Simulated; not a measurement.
**Tl3Cu: energies, forces and stress near the listed structure**

How do energy, forces, pressure and gap of Tl3Cu change under further strains and shifts, distortions that keep the symmetry? Each case is one self-consistent run.

Program: an electronic-structure code. Level of theory: DFT PBE, scalar-relativistic, plane waves, PAW. These are calculated values, not measurements.

### Step 1. Starting point

Symmetry: Pm-3m, No. 221, cubic system. The conventional cell has a = 4.717 Å, b = 4.717 Å, c = 4.717 Å, α = 90.00°, β = 90.00°, γ = 90.00°. Tl (site symmetry 4/mmm) is surrounded by 8 Tl at 3.34 Å and 4 Cu at 3.34 Å. Around Cu (site symmetry m-3m) lie 12 Tl at 3.34 Å.

Structure file:

```
Tl Cu
1.0
     4.71700    0.00000    0.00000
     0.00000    4.71700    0.00000
     0.00000    0.00000    4.71700
Tl Cu
3 1
Direct
  0.00000 0.50000 0.50000
  0.50000 0.00000 0.50000
  0.50000 0.50000 0.00000
  0.00000 0.00000 0.00000
```

The structure comes from the Materials Project (structure only).

### Step 2. A change within the space group

Against the listed cell: strain xx, yy, zz, yz, xz, xy = +4.1, +4.1, +4.1, +0.0, +0.0, +0.0 %.

input.yaml

```yaml
crystal:
  lattice:
    - [4.9121402073, 0.0, 0.0]
    - [0.0, 4.9121402073, 0.0]
    - [0.0, 0.0, 4.9121402073]
  atoms:
    - { symbol: Tl, position: [0.0, 0.5, 0.5] }
    - { symbol: Tl, position: [0.5, 0.0, 0.5] }
    - { symbol: Tl, position: [0.5, 0.5, 0.0] }
    - { symbol: Cu, position: [0.0, 0.0, 0.0] }
basis:
  ecutwfc: 420
kpoints:
  mp_grid: { grid: [10, 10, 10] }
hamiltonian:
  xc: pbe
scf:
  occupations: { method: gaussian, width: 0.1 }
output:
  forces: true
  stress: true
  eigenvalues: true
```

On the command line:

```
$ dft run input.yaml --threads 1 --pin off --max-ram 1331MiB --backend cpu --events-out ev --progress --plain --runs-dir out
```

Standard output, cut to the lines that bear on the results:

```text
Warning: RAYON_NUM_THREADS=1 ignored (pool sized by the plan → 1); use --threads N
[...]
Pseudopotentials: kind: paw
Pseudopotential: Tl, paw, valence charge 13, recommended cutoff 420 eV (normal), Tl.paw
Pseudopotential: Cu, paw, valence charge 19, recommended cutoff 420 eV (normal), Cu.paw
Functional definition: PBE
[...]
Crystal: 4 atoms, lattice volume = 118.526 Å³
Basis set: ecut = 420 eV, 2325 PW (Γ), exchange–correlation on 72×72×72 points (8 copies of the dense FFT grid, shifted against one another)
Bands: 35, of which v1, the nominal top of the filled ones, is band 29 counted from 1 (28 counted from 0)
Symmetry: 48 space group operations
Space group: Pm-3m (ITA 221), of the structure as read, at distance tolerance 4.9e-5 Å
k-points: 56 of 1000
[...]
SCF iter   1: F=—  HF=-40956.296778 eV  |F-HF|=—  |Δ(HF+E_count)|=         —  Δρ=2.05e-3  dr2=6.86e-3  ethr=1.77e-3  ⟨swp⟩=6.5  Hψ=7561  notcnv=0
[...]
SCF iter   8: F=-40956.297351 eV  HF=-40956.297351 eV  |F-HF|=7.37e-9  |Δ(HF+E_count)|=   6.85e-9  Δρ=2.85e-6  dr2=1.45e-8  ethr=1.72e-10  ⟨swp⟩=4.1  Hψ=5957  notcnv=0
[...]
SCF converged after 8 iterations
Free energy (F): -40956.297351 eV
[...]
E sigma→0 (E₀):  -40956.291891 eV
Entropy (-TS):   -0.010918 eV (-2.730 meV/atom)
Fermi energy:    8.563732 eV
[...]
--- Forces (eV/Å), atoms counted from 1 ---
  atom   1  Tl     0.00000000     0.00000000     0.00000000
  atom   2  Tl    -0.00000000    -0.00000000    -0.00000000
  atom   3  Tl    -0.00000000    -0.00000000    -0.00000000
  atom   4  Cu    -0.00000000    -0.00000000    -0.00000000
[...]
--- Stress (GPa, compression-positive) ---
       -2.835583      -0.000000       0.000000
        0.000000      -2.835583       0.000000
        0.000000       0.000000      -2.835583
  P = ⅓ Tr σ = -2.8356 GPa (-28.356 kbar)
--- Band table (eV; the first three rows and the last of 56) ---
[...]
```

Wall time 23 s (1 thread of an x86-64 CPU, shared host); peak memory 0.5 GiB.

### Step 3. A change within the space group

What differs from the listed cell: strain xx, yy, zz, yz, xz, xy = -0.9, -0.9, -0.9, +0.0, +0.0, +0.0 %.

Edit input.yaml of step 2 so:

```diff
@@ -2,5 +2,5 @@
   lattice:
-    - [4.9121402073, 0.0, 0.0]
-    - [0.0, 4.9121402073, 0.0]
-    - [0.0, 0.0, 4.9121402073]
+    - [4.6741676582, 0.0, 0.0]
+    - [0.0, 4.6741676582, 0.0]
+    - [0.0, 0.0, 4.6741676582]
   atoms:
@@ -22 +22,2 @@
   eigenvalues: true
+  populations: true
```

On the command line:

```
$ dft run input.yaml --threads 1 --pin off --max-ram 1331MiB --backend cpu --events-out ev --progress --plain --runs-dir out
```

Standard output, cut to the lines that bear on the results:

```text
Warning: RAYON_NUM_THREADS=1 ignored (pool sized by the plan → 1); use --threads N
[...]
[... 4 set-up lines as earlier in the session ...]
[...]
Crystal: 4 atoms, lattice volume = 102.120 Å³
Basis set: ecut = 420 eV, 2007 PW (Γ), exchange–correlation on 64×64×64 points (8 copies of the dense FFT grid, shifted against one another)
Bands: 35, of which v1, the nominal top of the filled ones, is band 29 counted from 1 (28 counted from 0)
[... 1 set-up line as earlier in the session ...]
Space group: Pm-3m (ITA 221), of the structure as read, at distance tolerance 4.7e-5 Å
k-points: 56 of 1000
[...]
SCF iter   1: F=—  HF=-40956.426623 eV  |F-HF|=—  |Δ(HF+E_count)|=         —  Δρ=1.12e-3  dr2=2.55e-3  ethr=1.77e-3  ⟨swp⟩=6.6  Hψ=7784  notcnv=0
[...]
SCF converged after 7 iterations
Free energy (F): -40956.427532 eV
[...]
E sigma→0 (E₀):  -40956.423204 eV
Entropy (-TS):   -0.008657 eV (-2.164 meV/atom)
Fermi energy:    10.527624 eV
[...]
--- Forces (eV/Å), atoms counted from 1 ---
  atom   1  Tl     0.00000000     0.00000000     0.00000000
  atom   2  Tl     0.00000000    -0.00000000     0.00000000
  atom   3  Tl     0.00000000     0.00000000    -0.00000000
  atom   4  Cu    -0.00000000    -0.00000000    -0.00000000
[...]
--- Stress (GPa, compression-positive) ---
        0.924914      -0.000000       0.000000
        0.000000       0.924914      -0.000000
        0.000000      -0.000000       0.924914
  P = ⅓ Tr σ = 0.9249 GPa (9.249 kbar)
--- Band table (eV; the first three rows and the last of 56) ---
[...]
--- Löwdin populations: 4 sites ---
  site symbol       q [e]
     0     Tl     13.1321
     1     Tl     13.1321
     2     Tl     13.1321
     3     Cu     18.5029
  spilling = 0.001738 (of n_electrons = 58.000000)
```

Wall time 21 s (1 thread of an x86-64 CPU, shared host); peak memory 0.46 GiB.

Per atom:

```csv
atom,Löwdin electrons
Tl1,13.13
Tl2,13.13
Tl3,13.13
Cu4,18.50
```

### Step 4. A change within the space group

The change: strain xx, yy, zz, yz, xz, xy = -3.0, -3.0, -3.0, +0.0, +0.0, +0.0 %.

Edit input.yaml of step 3 so:

```diff
@@ -2,5 +2,5 @@
   lattice:
-    - [4.6741676582, 0.0, 0.0]
-    - [0.0, 4.6741676582, 0.0]
-    - [0.0, 0.0, 4.6741676582]
+    - [4.5766201395, 0.0, 0.0]
+    - [0.0, 4.5766201395, 0.0]
+    - [0.0, 0.0, 4.5766201395]
   atoms:
```

On the command line:

```
$ dft run input.yaml --threads 1 --pin off --max-ram 1331MiB --backend cpu --events-out ev --progress --plain --runs-dir out
```

Standard output, cut to the lines that bear on the results:

```text
Warning: RAYON_NUM_THREADS=1 ignored (pool sized by the plan → 1); use --threads N
[...]
[... 4 set-up lines as earlier in the session ...]
[...]
Crystal: 4 atoms, lattice volume = 95.859 Å³
Basis set: ecut = 420 eV, 1863 PW (Γ), exchange–correlation on 64×64×64 points (8 copies of the dense FFT grid, shifted against one another)
Bands: 35, of which v1, the nominal top of the filled ones, is band 29 counted from 1 (28 counted from 0)
[... 1 set-up line as earlier in the session ...]
Space group: Pm-3m (ITA 221), of the structure as read, at distance tolerance 4.6e-5 Å
k-points: 56 of 1000
[...]
SCF iter   1: F=—  HF=-40956.339930 eV  |F-HF|=—  |Δ(HF+E_count)|=         —  Δρ=1.23e-3  dr2=2.10e-3  ethr=1.77e-3  ⟨swp⟩=6.6  Hψ=7837  notcnv=0  defer=1
[...]
SCF converged after 7 iterations
Free energy (F): -40956.341065 eV
[...]
E sigma→0 (E₀):  -40956.336357 eV
Entropy (-TS):   -0.009415 eV (-2.354 meV/atom)
Fermi energy:    11.483239 eV
[...]
--- Forces (eV/Å), atoms counted from 1 ---
  atom   1  Tl     0.00000000     0.00000000     0.00000000
  atom   2  Tl     0.00000000    -0.00000000     0.00000000
  atom   3  Tl    -0.00000000     0.00000000     0.00000000
  atom   4  Cu    -0.00000000     0.00000000    -0.00000000
[...]
--- Stress (GPa, compression-positive) ---
        3.673254       0.000000      -0.000000
        0.000000       3.673254       0.000000
        0.000000       0.000000       3.673254
  P = ⅓ Tr σ = 3.6733 GPa (36.733 kbar)
--- Band table (eV; the first three rows and the last of 56) ---
[...]
--- Löwdin populations: 4 sites ---
  site symbol       q [e]
     0     Tl     13.1396
     1     Tl     13.1396
     2     Tl     13.1396
     3     Cu     18.4721
  spilling = 0.001881 (of n_electrons = 58.000000)
```

It took 20 s on 1 thread of an x86-64 CPU, shared host; peak memory 0.45 GiB.

Site by site:

```csv
atom,Löwdin electrons
Tl1,13.14
Tl2,13.14
Tl3,13.14
Cu4,18.47
```

### Step 5. All points side by side

```
step                             case  energy (meV/atom)  pressure (GPa)  largest force (eV/Å)  gap on the mesh (eV)
   2  a change within the space group               +0.0            -2.8                  0.00                  0.00
   3  a change within the space group              -32.8             0.9                  0.00                  0.00
   4  a change within the space group              -11.1             3.7                  0.00                  0.00
```

Energies are counted from step 2, with the smearing taken to zero. A gap of 0.00 means none on the mesh at this level.

What this shows: The distorted cells of the listed formula and level show no gap on the mesh. Spin-orbit coupling is left out for Tl.
